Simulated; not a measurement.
# WSe2: single point

The task, for WSe2: one run (single point).

Program: the unnamed code. Level of theory: DFT HSE06, spin-orbit coupling, plane waves, PAW. These are calculated values, not measurements.

**What was measured.**

“Time-resolved XUV ARPES with tunable 24–33 eV laser pulses at 30 meV resolution”, 2019, pmc:6684652 reports, for a bulk crystal of WSe2: band gap 1.3 eV (indirect).

The runs below are set against these values where they give the same quantity.

## 1. Starting point

The structure is hexagonal, space group P6_3/mmc (No. 194). The conventional cell has a = 3.282 Å, b = 3.282 Å, c = 12.960 Å, α = 90.00°, β = 90.00°, γ = 120.00°. W (site symmetry -6m2) has 6 Se at 2.53 Å as nearest neighbours. Around Se (site symmetry 3m) lie 3 W at 2.53 Å.

Structure file:

```cif
data_structure
_symmetry_space_group_name_H-M 'P 1'
_symmetry_Int_Tables_number 1
_cell_length_a 3.2820
_cell_length_b 3.2820
_cell_length_c 12.9600
_cell_angle_alpha 90.000
_cell_angle_beta 90.000
_cell_angle_gamma 120.000
_cell_volume 120.90
loop_
_atom_site_label
_atom_site_type_symbol
_atom_site_fract_x
_atom_site_fract_y
_atom_site_fract_z
_atom_site_occupancy
W1 W 0.33333 0.66667 0.25000 1
W2 W 0.66667 0.33333 0.75000 1
Se1 Se 0.33333 0.66667 0.62110 1
Se2 Se 0.66667 0.33333 0.37890 1
Se3 Se 0.66667 0.33333 0.12110 1
Se4 Se 0.33333 0.66667 0.87890 1
```

## 2. Single point: WSe2

Contents of input.yaml:

```yaml
crystal:
  lattice:
    - [3.282, 0.0, 0.0]
    - [-1.641, 2.84229538, 0.0]
    - [0.0, 0.0, 12.96]
  atoms:
    - { symbol: W, position: [0.33333333, 0.66666667, 0.25] }
    - { symbol: W, position: [0.66666667, 0.33333333, 0.75] }
    - { symbol: Se, position: [0.33333333, 0.66666667, 0.6211] }
    - { symbol: Se, position: [0.66666667, 0.33333333, 0.3789] }
    - { symbol: Se, position: [0.66666667, 0.33333333, 0.1211] }
    - { symbol: Se, position: [0.33333333, 0.66666667, 0.8789] }
scf:
  occupations: { method: gaussian, width: 0.03 }
output:
  eigenstates:
    kpoints:
      - [0, 0, 0]
      - [0.01, 0.01, 0]
      - [0.02, 0.02, 0]
      - [0.03, 0.03, 0]
      - [0.04, 0.04, 0]
      - [0.06, 0.06, 0]
      - [0.09, 0.09, 0]
      - [0.13, 0.13, 0]
      - [0.17, 0.17, 0]
      - [0.21, 0.21, 0]
      - [0.25, 0.25, 0]
      - [0.28, 0.28, 0]
      - [0.3133333, 0.3133333, 0.0]
      - [0.32, 0.32, 0.0]
      - [0.3266667, 0.3266667, 0.0]
      - [0.3333333, 0.3333333, 0.0]
      - [0.34, 0.34, 0.0]
      - [0.3466667, 0.3466667, 0.0]
      - [0.3533333, 0.3533333, 0.0]
      - [0.5, 0, 0]
      - [0.48, 0.02, 0]
      - [0.46, 0.04, 0]
      - [0, 0, 0.5]
      - [0.3333333, 0.3333333, 0.5]
hamiltonian:
  xc: hse06
kpoints:
  mp_grid: { grid: [6, 6, 2] }
magnetization:
  noncollinear: true
  spin_orbit: true
```

The run is started by

```bash
> dft run input.yaml --threads 8 --pin off --max-ram 24576MiB --backend cpu --events-out ev --progress --plain --runs-dir out
```

Output:

```text
Warning: RAYON_NUM_THREADS=8 ignored (pool sized by the plan → 8); use --threads N
Engine: dft, x86_64-unknown-linux-gnu
Pseudopotentials: kind: paw_fr
Pseudopotential: W, paw_fr, valence charge 14, recommended cutoff 420 eV (normal), W.paw#standard-fr
Pseudopotential: Se, paw_fr, valence charge 16, recommended cutoff 420 eV (normal), Se.paw#standard-fr
Functional definition: HSE06
  parameter a = 0.25
  parameter omega = 0.11/bohr
  exchange = pbe_x - a*pbe_x_sr(omega) + a*exact_x_sr(omega)
  correlation = pbe_c
non-collinear run that drives no moment, with spin-orbit: no starting moment large enough to seed its density (crystal.atoms[].spin), no starting occupations that ask for one, no magnetisation constraint and no magnetic field, so the semilocal B_xc is pinned to zero
Crystal: 6 atoms, lattice volume = 120.896 Å³
Basis set: ecut = 420 eV, 2395 PW (Γ)
Bands: 112, of which v1, the nominal top of the filled ones, is band 92 counted from 1 (91 counted from 0)
Symmetry: 24 space group operations + 24 with time reversal
Magnetic group: BNS 194.264 (UNI 1494), of the structure as read, at distance tolerance 4.9e-5 Å
k-points: 14 of 72
Projection manifold: j_resolved (fully-relativistic pseudo-atomic orbitals)
Non-local potential: W, projectors of the file, l = 0: 3, l = 1: 4, l = 2: 4, l = 3: 2
Non-local potential: Se, projectors of the file, l = 0: 2, l = 1: 4, l = 2: 6, l = 3: 2
PAW form: soft (Blöchl's): semilocal exchange-correlation on the pseudo side does not see the compensation charge
PAW frozen core: W, regenerated for the run's functional, and the local potential with it (the file was generated under x = pbe(κ = 0.804, μ = 0.2195149727645171), c = pbe(β = 0.06672455060314922))
PAW frozen core: Se, regenerated for the run's functional, and the local potential with it (the file was generated under x = pbe(κ = 0.804, μ = 0.2195149727645171), c = pbe(β = 0.06672455060314922))
PAW one-centre angular grid: W, 590 points (default); XC on 96 Gauss nodes
PAW one-centre angular grid: Se, 590 points (default); XC on 193 of its mesh's 2701 points in the sphere
Initial density: superposition of atomic densities (chi_scale 0.1, normalization cell, long waves kept (reshape's long-wave potential 0.04 eV rms))
Initial wavefunctions: pseudopotential atomic-orbital guess
Functional: x = pbe(κ = 0.804, μ = 0.2195149727645171), c = pbe(β = 0.06672455060314922), warm-up for x = pbe(κ = 0.804, μ = 0.2195149727645171) + 0.25 (exact − pbe) at short range (hse, ω = 0.20786987370883472 Å⁻¹), c = pbe(β = 0.06672455060314922); HSE06 as pw.x's `hse` composes it (authors' and Libxc's form: `xc: wpbeh`)
SCF iter   1: F=—  HF=-42699.922555 eV  |F-HF|=—  |Δ(HF+E_count)|=         —  Δρ=3.50e-2  dr2=5.05e0  dr2_m=0.00e0 (ungated)  ethr=1.00e-1  |M|=0.00e0 ∫|m|=0.00e0 μB  |m|>n=0.0e0 m-floor=0.0e0 τ_xc=0.0e0  β_m=0.30  ⟨swp⟩=4.0  Hψ=5217  notcnv=0
preconditioner: auto → none  [insulator: Δε(μ)=0.816 eV  Ē_g=9.072 eV  σ=0.030 eV  W_gap=1.00  n_scr=40 (ndim 8)  ℏωp=20.3 eV  f_vac=0.021  D(μ)=0.00/eV (n_scr^D=0)]
SCF iter   2: F=—  HF=-42699.516514 eV  |F-HF|=—  |Δ(HF+E_count)|=   4.06e-1  Δρ=3.46e-2  dr2=2.96e0  dr2_m=0.00e0 (ungated)  ethr=5.49e-3  |M|=0.00e0 ∫|m|=0.00e0 μB  |m|>n=0.0e0 m-floor=0.0e0 τ_xc=0.0e0  β_m=0.25  ⟨swp⟩=4.9  Hψ=4111  notcnv=0
SCF iter   3: F=—  HF=-42699.089951 eV  |F-HF|=—  |Δ(HF+E_count)|=   4.27e-1  Δρ=1.79e-2  dr2=3.26e-1  dr2_m=0.00e0 (ungated)  ethr=3.22e-3  |M|=0.00e0 ∫|m|=0.00e0 μB  |m|>n=0.0e0 m-floor=0.0e0 τ_xc=0.0e0  β_m=0.37  ⟨swp⟩=3.8  Hψ=3611  notcnv=0
iter 4 solved again at ethr=2.35e-5 eV; its pass at ethr=3.54e-4 eV (dr2=2.16e-2 eV) is discarded
SCF iter   4: F=—  HF=-42699.040630 eV  |F-HF|=—  |Δ(HF+E_count)|=   4.93e-2  Δρ=5.89e-3  dr2=2.18e-2  dr2_m=0.00e0 (ungated)  ethr=2.35e-5  |M|=0.00e0 ∫|m|=0.00e0 μB  |m|>n=0.0e0 m-floor=0.0e0 τ_xc=0.0e0  β_m=0.49  ⟨swp⟩=3.6  Hψ=7034  notcnv=0  defer=1
SCF iter   5: F=—  HF=-42699.041980 eV  |F-HF|=—  |Δ(HF+E_count)|=   1.35e-3  Δρ=1.18e-3  dr2=1.20e-3  dr2_m=0.00e0 (ungated)  ethr=2.35e-5  |M|=0.00e0 ∫|m|=0.00e0 μB  |m|>n=0.0e0 m-floor=0.0e0 τ_xc=0.0e0  β_m=0.55  ⟨swp⟩=3.8  Hψ=3212  notcnv=0  defer=1
SCF iter   6: F=-42699.042194 eV  HF=-42699.042200 eV  |F-HF|=6.13e-6  |Δ(HF+E_count)|=   2.20e-4  Δρ=2.66e-4  dr2=4.49e-5  dr2_m=0.00e0 (ungated)  ethr=1.30e-6  |M|=0.00e0 ∫|m|=0.00e0 μB  |m|>n=0.0e0 m-floor=0.0e0 τ_xc=0.0e0  ⟨swp⟩=3.1  Hψ=3465  notcnv=0
SCF 1 stopped early in 6 iterations: F = -42699.042194 eV  dr2 = 4.49e-5
Projection manifold: j_resolved (fully-relativistic pseudo-atomic orbitals)
Initial density: handed on by an earlier stage of this run
Initial wavefunctions: those handed on with the density
Functional: x = pbe(κ = 0.804, μ = 0.2195149727645171) + 0.25 (exact − pbe) at short range (hse, ω = 0.20786987370883472 Å⁻¹), c = pbe(β = 0.06672455060314922); HSE06 as pw.x's `hse` composes it (authors' and Libxc's form: `xc: wpbeh`)
Exchange kernel: α = 0.2500, screened, ω = 0.2079 Å⁻¹, Wigner–Seitz truncation, v(0) = 1045.1280 eV·Å³, q-mesh 6×6×2, nearest image of the exchange supercell L = 19.69 Å, pair-density grid 15×15×60, without the augmentation charges, whose exchange is taken in its separable form by FFT convolution over the k-point mesh (sized by the pseudopotential files, 20×20×90 at the most), smooth part of the exact exchange by density-matrix convolution
Frozen-core exchange: fock
SCF iter   1: F=—  HF=-42666.121504 eV  |F-HF|=—  |Δ(HF+E_count)|=         —  Δρ=7.35e-3  dr2=1.48e-1  dr2_m=0.00e0 (ungated)  ethr=4.88e-7  |M|=0.00e0 ∫|m|=0.00e0 μB  |m|>n=0.0e0 m-floor=0.0e0 τ_xc=0.0e0  β_m=0.30  ⟨swp⟩=6.7  Hψ=7194  notcnv=0
preconditioner: auto → none  [insulator: Δε(μ)=1.322 eV  Ē_g=10.458 eV  σ=0.030 eV  W_gap=1.00  n_scr=40 (ndim 8)  ℏωp=20.3 eV  f_vac=0.043  D(μ)=0.00/eV (n_scr^D=0)]
SCF iter   2: F=—  HF=-42666.080862 eV  |F-HF|=—  |Δ(HF+E_count)|=   4.06e-2  Δρ=2.84e-3  dr2=5.76e-3  dr2_m=0.00e0 (ungated)  ethr=4.88e-7  |M|=0.00e0 ∫|m|=0.00e0 μB  |m|>n=0.0e0 m-floor=0.0e0 τ_xc=0.0e0  β_m=0.48  ⟨swp⟩=4.2  Hψ=5982  notcnv=0
SCF iter   3: F=—  HF=-42666.093766 eV  |F-HF|=—  |Δ(HF+E_count)|=   1.29e-2  Δρ=1.28e-3  dr2=1.64e-3  dr2_m=0.00e0 (ungated)  ethr=4.88e-7  |M|=0.00e0 ∫|m|=0.00e0 μB  |m|>n=0.0e0 m-floor=0.0e0 τ_xc=0.0e0  β_m=0.48  ⟨swp⟩=4.0  Hψ=4901  notcnv=0
SCF iter   4: F=—  HF=-42666.093167 eV  |F-HF|=—  |Δ(HF+E_count)|=   5.99e-4  Δρ=2.70e-4  dr2=1.21e-4  dr2_m=0.00e0 (ungated)  ethr=4.88e-7  |M|=0.00e0 ∫|m|=0.00e0 μB  |m|>n=0.0e0 m-floor=0.0e0 τ_xc=0.0e0  β_m=0.60  ⟨swp⟩=3.1  Hψ=4155  notcnv=0
SCF iter   5: F=—  HF=-42666.093512 eV  |F-HF|=—  |Δ(HF+E_count)|=   3.45e-4  Δρ=1.13e-4  dr2=1.91e-5  dr2_m=0.00e0 (ungated)  ethr=9.18e-8  |M|=0.00e0 ∫|m|=0.00e0 μB  |m|>n=0.0e0 m-floor=0.0e0 τ_xc=0.0e0  β_m=0.60  ⟨swp⟩=3.3  Hψ=3578  notcnv=0
SCF iter   6: F=-42666.093505 eV  HF=-42666.093506 eV  |F-HF|=9.14e-7  |Δ(HF+E_count)|=   6.16e-6  Δρ=2.34e-5  dr2=2.97e-6  dr2_m=0.00e0 (ungated)  ethr=1.88e-8  |M|=0.00e0 ∫|m|=0.00e0 μB  |m|>n=0.0e0 m-floor=0.0e0 τ_xc=0.0e0  ⟨swp⟩=3.0  Hψ=3808  notcnv=0
SCF 2 stopped early in 6 iterations: F = -42666.093505 eV  dr2 = 2.97e-6
hybrid outer 1: dexx = +1.947e-2 eV, tail = 1.86e-4 eV
Projection manifold: j_resolved (fully-relativistic pseudo-atomic orbitals)
Exchange kernel: α = 0.2500, screened, ω = 0.2079 Å⁻¹, Wigner–Seitz truncation, v(0) = 1045.1280 eV·Å³, q-mesh 6×6×2, nearest image of the exchange supercell L = 19.69 Å, pair-density grid 15×15×60, without the augmentation charges, whose exchange is taken in its separable form by FFT convolution over the k-point mesh (sized by the pseudopotential files, 20×20×90 at the most), smooth part of the exact exchange by density-matrix convolution
Frozen-core exchange: fock
SCF iter   1: F=—  HF=-42666.094116 eV  |F-HF|=—  |Δ(HF+E_count)|=         —  Δρ=6.12e-5  dr2=5.29e-6  dr2_m=0.00e0 (ungated)  ethr=1.01e-6  |M|=0.00e0 ∫|m|=0.00e0 μB  |m|>n=0.0e0 m-floor=0.0e0 τ_xc=0.0e0  β_m=0.30  ⟨swp⟩=4.5  Hψ=3312  notcnv=0
preconditioner: auto → none  [insulator: Δε(μ)=1.364 eV  Ē_g=10.410 eV  σ=0.030 eV  W_gap=1.00  n_scr=40 (ndim 8)  ℏωp=20.3 eV  f_vac=0.044  D(μ)=0.00/eV (n_scr^D=0)]
SCF iter   2: F=—  HF=-42666.094118 eV  |F-HF|=—  |Δ(HF+E_count)|=   1.51e-6  Δρ=3.13e-5  dr2=7.84e-7  dr2_m=0.00e0 (ungated)  ethr=5.52e-9  |M|=0.00e0 ∫|m|=0.00e0 μB  |m|>n=0.0e0 m-floor=0.0e0 τ_xc=0.0e0  β_m=0.56  ⟨swp⟩=4.0  Hψ=4676  notcnv=0
iter 3 solved again at ethr=6.16e-11 eV; its pass at ethr=6.23e-10 eV (dr2=5.67e-8 eV) is discarded
SCF iter   3: F=—  HF=-42666.094118 eV  |F-HF|=—  |Δ(HF+E_count)|=   1.92e-7  Δρ=1.17e-5  dr2=2.34e-7  dr2_m=0.00e0 (ungated)  ethr=6.16e-11  |M|=0.00e0 ∫|m|=0.00e0 μB  |m|>n=0.0e0 m-floor=0.0e0 τ_xc=0.0e0  β_m=0.73  ⟨swp⟩=3.3  Hψ=6296  notcnv=0  defer=12
SCF iter   4: F=-42666.094118 eV  HF=-42666.094119 eV  |F-HF|=6.12e-8  |Δ(HF+E_count)|=   9.46e-7  Δρ=6.87e-6  dr2=7.98e-8  dr2_m=0.00e0 (ungated)  ethr=6.12e-11  |M|=0.00e0 ∫|m|=0.00e0 μB  |m|>n=0.0e0 m-floor=0.0e0 τ_xc=0.0e0  ⟨swp⟩=4.1  Hψ=4820  notcnv=0
SCF 3 converged in 4 iterations: F = -42666.094118 eV  dr2 = 7.98e-8
hybrid outer 2: dexx = +1.398e-6 eV, tail = 2.24e-7 eV, Δε = 2.05e-3 eV (about 1.47e-4 eV left of the loop's levels)
NSCF: frozen V_eff on 24 k-points
hybrid SCF converged: 2 outer / 10 inner (+6 warm-up), last move |dexx| = 1.40e-6 eV, tail = 2.24e-7 eV
Magnetization: |M| = 0.0000 μB,  M = (+0.0000, +0.0000, +0.0000) μB
Absolute magnetization: 0.0000 μB (∫|m|)
  site 0: m = (+0.0000, +0.0000, +0.0000) μB, |m| = 0.0000 μB  (R = 1.04 Å)
  site 1: m = (+0.0000, +0.0000, +0.0000) μB, |m| = 0.0000 μB  (R = 1.04 Å)
  site 2: m = (+0.0000, +0.0000, +0.0000) μB, |m| = 0.0000 μB  (R = 1.04 Å)
  site 3: m = (+0.0000, +0.0000, +0.0000) μB, |m| = 0.0000 μB  (R = 1.04 Å)
  site 4: m = (+0.0000, +0.0000, +0.0000) μB, |m| = 0.0000 μB  (R = 1.04 Å)
  site 5: m = (+0.0000, +0.0000, +0.0000) μB, |m| = 0.0000 μB  (R = 1.04 Å)
Free energy (F): -42666.094119 eV
Frozen-core exchange: fock
Harris-Foulkes:  -42666.094119 eV  (|F-HF|=6.12e-8)
Internal energy: -42666.094119 eV  (E = F + TS)
E sigma→0 (E₀):  -42666.094119 eV
Fermi energy:    13.492234 eV
--- Per-component energies (eV) ---
  E_band       = -1936.587772
  E_kinetic    = 1373.953424
  E_local      = -11392.149966  (includes V_loc(G=0)·N_el)
  E_nonlocal   = -2388.797791
  E_hartree    = 5483.136971
  E_xc         = -760.985810
  E_vxc        = -696.112467  (∫ρ·V_xc dr)
  E_exx        = -354.591078  (= α·E_x^exact, valence–valence)
  E_paw        = -24608.861917  (= ΣΔE_a)
  E_vpaw       = 909.435742  (= ΣTr[D̂ρ^β])
  E_aug_tail   = -0.002490  (compensation charges beyond the density's cutoff)
  E_ewald      = -10007.690242
  E_core_change = -10.105219  (= ΣΔE_core)
  E_smearing   = -0.000000  (= −TS)
  E_closure    = 0.000000  (closes the sum)
  Σ components = -42666.094119   (vs F -42666.094119, Δ=-7.28e-12)
--- Band table (eV; the first three rows and the last of 14) ---
  k-point 0: bands = ["-65.2741", "-65.2741", "-65.2741", "-65.2741", "-39.5929", "-39.5929", "-39.5928", "-39.5928", "-39.5926", "-39.5926", "-39.5926", "-39.5926", "-39.5604", "-39.5604", "-39.5602", "-39.5602", "-39.5601", "-39.5601", "-39.5598", "-39.5598", "-38.6876", "-38.6876", "-38.6876", "-38.6876", "-38.6865", "-38.6865", "-38.6865", "-38.6865", "-38.6603", "-38.6603", "-38.6600", "-38.6600", "-38.6592", "-38.6592", "-38.6590", "-38.6590", "-38.6447", "-38.6447", "-38.6444", "-38.6444", "-38.6442", "-38.6442", "-38.6439", "-38.6439", "-35.4145", "-35.4145", "-35.4145", "-35.4145", "-25.4840", "-25.4840", "-25.4840", "-25.4840", "-25.3198", "-25.3198", "-25.3198", "-25.3198", "-4.1564", "-4.1564", "-3.8786", "-3.8786", "-2.8176", "-2.8176", "-2.3432", "-2.3432", "4.7112", "4.7112", "5.9442", "5.9442", "8.5945", "8.5945", "9.5017", "9.5017", "9.5185", "9.5185", "9.7760", "9.7760", "9.7961", "9.7961", "10.6791", "10.6791", "10.8063", "10.8063", "11.1931", "11.1931", "11.2581", "11.2581", "11.4069", "11.4069", "11.6225", "11.6225", "12.8109", "12.8109", "15.8459", "15.8459", "15.9020", "15.9020", "16.0464", "16.0464", "16.1060", "16.1060", "16.1953", "16.1953", "16.3518", "16.3518", "16.3650", "16.3650", "16.5149", "16.5149", "18.1318", "18.1318", "18.7235", "18.7235"]
  k-point 1: bands = ["-65.2741", "-65.2741", "-65.2741", "-65.2741", "-39.5928", "-39.5928", "-39.5928", "-39.5928", "-39.5926", "-39.5926", "-39.5926", "-39.5926", "-39.5604", "-39.5604", "-39.5604", "-39.5604", "-39.5599", "-39.5599", "-39.5599", "-39.5599", "-38.6876", "-38.6876", "-38.6876", "-38.6876", "-38.6865", "-38.6865", "-38.6865", "-38.6865", "-38.6602", "-38.6602", "-38.6602", "-38.6602", "-38.6591", "-38.6591", "-38.6591", "-38.6591", "-38.6446", "-38.6446", "-38.6446", "-38.6446", "-38.6440", "-38.6440", "-38.6440", "-38.6440", "-35.4145", "-35.4145", "-35.4145", "-35.4145", "-25.4840", "-25.4840", "-25.4840", "-25.4840", "-25.3198", "-25.3198", "-25.3198", "-25.3198", "-4.0375", "-4.0375", "-4.0375", "-4.0375", "-2.5636", "-2.5636", "-2.5636", "-2.5636", "5.2261", "5.2261", "5.2261", "5.2261", "9.5100", "9.5100", "9.5100", "9.5100", "9.6020", "9.6020", "9.6020", "9.6020", "9.9221", "9.9221", "9.9221", "9.9221", "10.7880", "10.7880", "10.7880", "10.7880", "11.2255", "11.2255", "11.2255", "11.2255", "12.5321", "12.5321", "12.5321", "12.5321", "15.8638", "15.8638", "15.8638", "15.8638", "16.1132", "16.1132", "16.1132", "16.1132", "16.2377", "16.2377", "16.2377", "16.2377", "16.4469", "16.4469", "16.4469", "16.4469", "18.4548", "18.4548", "18.4548", "18.4548"]
  k-point 2: bands = ["-65.2703", "-65.2703", "-65.2703", "-65.2703", "-39.5924", "-39.5924", "-39.5923", "-39.5923", "-39.5923", "-39.5923", "-39.5922", "-39.5922", "-39.5602", "-39.5602", "-39.5602", "-39.5602", "-39.5599", "-39.5599", "-39.5599", "-39.5599", "-38.6868", "-38.6868", "-38.6868", "-38.6868", "-38.6859", "-38.6859", "-38.6859", "-38.6859", "-38.6607", "-38.6607", "-38.6605", "-38.6605", "-38.6596", "-38.6596", "-38.6594", "-38.6594", "-38.6448", "-38.6448", "-38.6446", "-38.6446", "-38.6436", "-38.6436", "-38.6434", "-38.6434", "-35.4299", "-35.4299", "-35.4299", "-35.4299", "-25.4954", "-25.4954", "-25.4953", "-25.4953", "-25.3777", "-25.3777", "-25.3777", "-25.3777", "-3.6968", "-3.6968", "-3.4237", "-3.4237", "-2.5666", "-2.5666", "-2.1402", "-2.1402", "5.2878", "5.2878", "6.5047", "6.5047", "8.1893", "8.1893", "8.4298", "8.4298", "8.5004", "8.5004", "9.4753", "9.4753", "10.0283", "10.0283", "10.0756", "10.0756", "10.2829", "10.2829", "10.3485", "10.3485", "10.6678", "10.6678", "11.4266", "11.4266", "11.5685", "11.5685", "12.0343", "12.0343", "14.9561", "14.9561", "15.4830", "15.4830", "15.5899", "15.5899", "15.7732", "15.7732", "15.8883", "15.8883", "16.0360", "16.0360", "16.6789", "16.6789", "16.8826", "16.8826", "19.7806", "19.7806", "20.4020", "20.4020"]
  k-point 13: bands = ["-65.2573", "-65.2573", "-65.2572", "-65.2572", "-39.5918", "-39.5918", "-39.5908", "-39.5908", "-39.5906", "-39.5906", "-39.5903", "-39.5903", "-39.5606", "-39.5606", "-39.5599", "-39.5599", "-39.5599", "-39.5599", "-39.5588", "-39.5588", "-38.6853", "-38.6853", "-38.6836", "-38.6836", "-38.6834", "-38.6834", "-38.6832", "-38.6832", "-38.6658", "-38.6658", "-38.6604", "-38.6604", "-38.6598", "-38.6598", "-38.6595", "-38.6595", "-38.6452", "-38.6452", "-38.6436", "-38.6436", "-38.6427", "-38.6427", "-38.6419", "-38.6419", "-35.4847", "-35.4847", "-35.4820", "-35.4820", "-25.6102", "-25.6102", "-25.5806", "-25.5806", "-25.5169", "-25.5169", "-25.5069", "-25.5069", "-1.4846", "-1.4846", "-1.3125", "-1.3125", "-1.3029", "-1.3029", "-1.2902", "-1.2902", "6.2006", "6.2006", "6.2635", "6.2635", "6.2674", "6.2674", "6.4482", "6.4482", "7.2896", "7.2896", "7.4601", "7.4601", "7.7347", "7.7347", "7.8771", "7.8771", "8.7079", "8.7079", "8.9288", "8.9288", "9.5342", "9.5342", "9.6231", "9.6231", "12.1159", "12.1159", "12.6669", "12.6669", "14.4947", "14.4947", "14.5069", "14.5069", "15.8221", "15.8221", "15.8263", "15.8263", "16.4903", "16.4903", "16.9783", "16.9783", "17.9480", "17.9480", "18.1573", "18.1573", "19.6251", "19.6251", "19.8390", "19.8390"]
```

Wall time 12 min (8 threads of Intel Xeon 6975P-C (Granite Rapids), shared host); peak memory 6.9 GiB.

## 3. The runs side by side

```
step  volume (Å³/atom)  pressure (GPa)  energy (eV)  gap on the mesh (eV)    time
   2             20.15             n/a   -42666.094                  1.36  12 min
```

In words: Against the measured gap of WSe2, 1.3 eV (indirect; “Time-resolved XUV ARPES with tunable 24–33 eV laser pulses at 30 meV resolution”, 2019, pmc:6684652), the calculated 1.36 eV is off by +0.06 eV. It is a Kohn-Sham gap, without temperature or zero-point motion.
